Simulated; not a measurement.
# NbN: stress in a strained cell, part 2 of 2

NbN is deformed so: equal xx and yy strain of -3 %. What stress and forces result, by LAPW, PAW and all-electron datasets made for the crystal?

DFT PBE; a database cell (COD). «Crystal datasets» are all-electron PAW datasets made for this crystal. The steps go on from the part before.

**5. Datasets made for this crystal**

Contents of input.yaml:

```yaml
crystal:
  lattice:
    - [0.0, 2.128665, 2.1945]
    - [2.128665, 0.0, 2.1945]
    - [2.128665, 2.128665, 0.0]
  atoms:
    - { symbol: Nb, position: [0.5, 0.5, 0.5] }
    - { symbol: "N", position: [0.0, 0.0, 0.0] }
kpoints:
  mp_grid: { grid: [13, 13, 13] }
scf:
  occupations: { method: fermi_dirac, width: 0.08 }
hamiltonian:
  xc: pbe
  pseudopotentials: { kind: all_electron, datasets: crystal }
output:
  forces: true
  stress: true
  eigenvalues: true
  efg: { contact_densities: true }
```

Launch:

```
dft run input.yaml --threads 1 --pin off --max-ram 3072MiB --backend cpu --events-out ev --progress --plain --runs-dir out
```

The program printed:

```text
hamiltonian.pseudopotentials.datasets: crystal makes datasets for this crystal and solves the spheres of its atoms anew in each pass: cutoff 380.0 eV, the density's 1520.0 eV; for an error of 0.50 meV an atom under PBE, 1.0 meV for the cell; an energy difference from a run of another recipe may be off by several times the error for the cell, under r2SCAN by more, where some 0.1 meV an atom stays at smaller errors; N in spheres of 0.963 Å, 5 of its electrons in bands; Nb in spheres of 1.159 Å, 13 of its electrons in bands
band count auto-derived: 15 (N_el = 18.0; filled up to band 9; 13 by the electrons, moments and atoms)
Nb: output.efg is read without spin–orbit coupling, which moves field gradients at and beside such atoms by some per cent and up to a factor of two; PAW files take it under magnetization.noncollinear and magnetization.spin_orbit
Engine: dft
Pseudopotentials: kind: all_electron
Pseudopotential: Nb, paw, valence charge 13, recommended cutoff 380 eV (normal), Koelling and Harmon's equation, gaussian nucleus
Pseudopotential: N, paw, valence charge 5, recommended cutoff 380 eV (normal), Koelling and Harmon's equation, gaussian nucleus
Functional definition: PBE
  parameter kappa = 0.804
  parameter beta = 0.06672455060314922
  exchange = pbe_x(kappa = kappa, mu = beta*pi^2/3)
  correlation = pbe_c(beta = beta)
Crystal: 2 atoms, lattice volume = 19.888 Å³
Basis set: ecut = 380 eV, 331 PW (Γ), exchange–correlation on 40×40×40 points (8 copies of the dense FFT grid, shifted against one another)
Bands: 15, of which v1, the nominal top of the filled ones, is band 9 counted from 1 (8 counted from 0)
Symmetry: 16 space group operations
Space group: I4/mmm (ITA 139), of the structure as read, at distance tolerance 2.7e-5 Å
k-points: 196 of 2197
Non-local potential: Nb, projectors of the file, l = 0: 2, l = 1: 2, l = 2: 1
Non-local potential: N, projectors of the file, l = 0: 1, l = 1: 2
PAW form: soft (Blöchl's): semilocal exchange-correlation on the pseudo side does not see the compensation charge
PAW one-centre angular grid: Nb, 590 points (default); XC on its mesh's 1831 points in the sphere
PAW one-centre angular grid: N, 110 points (default); XC on its mesh's 1943 points in the sphere
Initial density: superposition of atomic densities (neutral atoms: chi_scale 0, normalization atom)
Initial wavefunctions: pseudopotential atomic-orbital guess
Functional: x = pbe(κ = 0.804, μ = 0.2195149727645171), c = pbe(β = 0.06672455060314922)
iter 1 solved again at ethr=7.51e-2 eV; its pass at ethr=1.00e-1 eV (dr2=1.35e1 eV) is discarded
SCF iter   1: F=—  HF=-105440.903266 eV  |F-HF|=—  |Δ(HF+E_count)|=         —  Δρ=2.35e-1  dr2=1.30e1  ethr=7.51e-2  ⟨swp⟩=2.0  Hψ=15917  notcnv=0
preconditioner: auto → none  [metal: Δε(μ)=0.046 eV  Ē_g=23.053 eV  σ=0.080 eV  W_gap=0.14  n_scr=8 (ndim 8)  ℏωp=33.3 eV  f_vac=0.000  D(μ)=0.71/eV (n_scr^D=8)  sad-step TF]
iter 2 solved again at ethr=5.84e-3 eV; its pass at ethr=7.22e-2 eV (dr2=1.05e0 eV) is discarded
SCF iter   2: F=—  HF=-105437.865266 eV  |F-HF|=—  |Δ(HF+E_count)|=    3.04e0  Δρ=6.58e-2  dr2=1.03e0  ethr=5.84e-3  ⟨swp⟩=2.2  Hψ=11815  notcnv=0  defer=16
SCF iter   3: F=—  HF=-105437.633559 eV  |F-HF|=—  |Δ(HF+E_count)|=   2.32e-1  Δρ=4.69e-2  dr2=2.69e-1  ethr=5.71e-3  ⟨swp⟩=3.2  Hψ=7419  notcnv=0  defer=8
SCF iter   4: F=—  HF=-105437.616069 eV  |F-HF|=—  |Δ(HF+E_count)|=   1.75e-2  Δρ=1.61e-2  dr2=2.42e-2  ethr=1.50e-3  ⟨swp⟩=2.3  Hψ=5945  notcnv=0  defer=11
SCF iter   5: F=—  HF=-105437.611615 eV  |F-HF|=—  |Δ(HF+E_count)|=   4.45e-3  Δρ=3.95e-3  dr2=2.65e-3  ethr=1.34e-4  ⟨swp⟩=3.0  Hψ=7909  notcnv=0  defer=9
SCF iter   6: F=—  HF=-105437.611778 eV  |F-HF|=—  |Δ(HF+E_count)|=   1.63e-4  Δρ=1.01e-3  dr2=7.93e-5  ethr=1.47e-5  ⟨swp⟩=3.0  Hψ=5238  notcnv=0  defer=1
SCF iter   7: F=—  HF=-105437.611753 eV  |F-HF|=—  |Δ(HF+E_count)|=   2.55e-5  Δρ=2.23e-4  dr2=4.00e-6  ethr=4.41e-7  ⟨swp⟩=3.0  Hψ=7491  notcnv=0  defer=1
SCF iter   8: F=-105437.611753 eV  HF=-105437.611753 eV  |F-HF|=1.47e-9  |Δ(HF+E_count)|=   2.90e-7  Δρ=2.50e-5  dr2=4.10e-8  ethr=2.22e-8  ⟨swp⟩=3.0  Hψ=5384  notcnv=0
SCF 1 converged in 8 iterations: F = -105437.611756 eV  dr2 = 4.10e-8
  Residual-converged pass: ⟨swp⟩=4.0  Hψ=7154  notcnv=0  max |occ|·‖R‖ = 5.2e-6 eV (tolerance 5.3e-6 eV)  dr2=4.12e-8  dr2_onsite=5.20e-8  max |Δocc| = 7.9e-8
SCF converged after 8 iterations
Free energy (F): -105437.611756 eV
Harris-Foulkes:  -105437.611756 eV  (|F-HF|=1.47e-9)
Internal energy: -105437.593643 eV  (E = F + TS)
E sigma→0 (E₀):  -105437.602700 eV
Entropy (-TS):   -0.018113 eV (-9.057 meV/atom)
Past the cutoff: the bands carry plane waves up to 1.75 times it, of which those up to 1.5 times it add -0.000266 eV an atom, each by itself; the spheres take 0.000118 eV an atom off the energy for waves past 1.75 times it
By the cutoff:   a pressure is off by up to 0.006 GPa (1.2 times the spheres' own share and the shells' term, over an atom's volume, and 0.004 GPa: a bound that held against runs at twice the plane waves)
Past the cutoffs: a stress includes 0.0024 GPa for waves and charges beyond them, in addition to the slope of what the spheres take
In the spheres:  the bands' charges fall short by 2.4e-7 e at most (sound up to 1e-3)
Fermi energy:    24.105091 eV
--- Per-component energies (eV) ---
  The terms above E_closure are by the made datasets' own strengths, without shells solved beside the bands.
--- Forces (eV/Å), atoms counted from 1 ---
  atom   1  Nb     0.00000000     0.00000000     0.00000000
  atom   2  N     -0.00000000    -0.00000000     0.00000000
  max |Σ_I F_I| component: 2.37e-29 eV/Å
--- Stress (GPa, compression-positive) ---
       39.160219       0.000000       0.000000
        0.000000      39.160219      -0.000000
        0.000000       0.000000      15.825986
  P = ⅓ Tr σ = 31.3821 GPa (313.821 kbar)
--- PAW observables at the nuclei: V_zz in 10²¹ V/m², potentials from the cell's mean, atoms counted from 1 ---
  atom   1  Nb V_zz =    +5.996654   η = 0.0000   by run symmetry: allowed
            electrostatic potential = -6147.465316 V   contact ρ = 540964.464543 e/Å³
  atom   2  N  V_zz =    +1.095392   η = 0.0000   by run symmetry: allowed
            electrostatic potential = -527.947812 V   contact ρ = 1414.639895 e/Å³
--- Band table (eV; the first three rows and the last of 196) ---
  k-point 0: bands = ["-32.2465", "-7.8392", "-7.8392", "-7.8343", "6.0754", "20.4575", "20.6262", "20.6262", "21.6741", "22.0468", "22.0468", "23.6954", "24.1583", "28.0279"]
  k-point 1: bands = ["-32.2363", "-7.9225", "-7.8440", "-7.8439", "6.2238", "19.8219", "19.9786", "20.0692", "22.0021", "22.2558", "22.3640", "24.3276", "24.8155", "28.3749"]
  k-point 2: bands = ["-32.2078", "-8.1506", "-7.8665", "-7.8570", "6.6376", "18.5824", "18.9766", "19.0746", "22.5630", "22.7286", "22.8520", "25.6901", "26.2361", "29.2272"]
  k-point 195: bands = ["-32.0207", "-8.8935", "-8.2668", "-8.2119", "6.7751", "18.0177", "18.4204", "19.7643", "20.2961", "26.3062", "27.1275", "27.1519", "28.6712", "34.1619"]
```

It took 19 s on 1 thread of Arm Neoverse V1, shared host; peak memory 0.58 GiB.

In short: pressure 31.38 GPa; no gap; Vzz Nb1 6.00 (η = 0.00), N2 1.10 (η = 0.00) (10²¹ V/m²).

**6. Stress and forces compared**

Stress (GPa, compression positive):

```tsv
method	xx	yy	zz	yz	xz	xy
LAPW	39.16	39.16	15.83	0.00	0.00	0.00
PAW	39.20	39.20	15.86	0.00	0.00	0.00
crystal datasets	39.16	39.16	15.83	0.00	0.00	0.00
```

```
          method  pressure (GPa)  Vzz Nb1 (10²¹ V/m²)  Vzz N2 (10²¹ V/m²)  SCF cycles, all passes
            LAPW           31.38                    –                   –                      10
             PAW           31.42                 5.84                1.10                       6
crystal datasets           31.38                 6.00                1.10                       8
```

**7. Results**

The summary covers parts 1 to 2.

```
                                 quantity                                              value
                                 pressure  LAPW 31.38, PAW 31.42, crystal datasets 31.38 GPa
largest shear or deviatoric stress (LAPW)                                          15.56 GPa
```

**Reading.** The largest part of the stress beyond the pressure is 15.56 GPa in size, in the zz component; the atoms are carried along and not relaxed. No run of the undeformed cell stands beside it, so the pressure holds what the given cell had before the change. PAW: stress within 0.04 GPa of LAPW. Crystal datasets: stress within 0.01 GPa of LAPW.
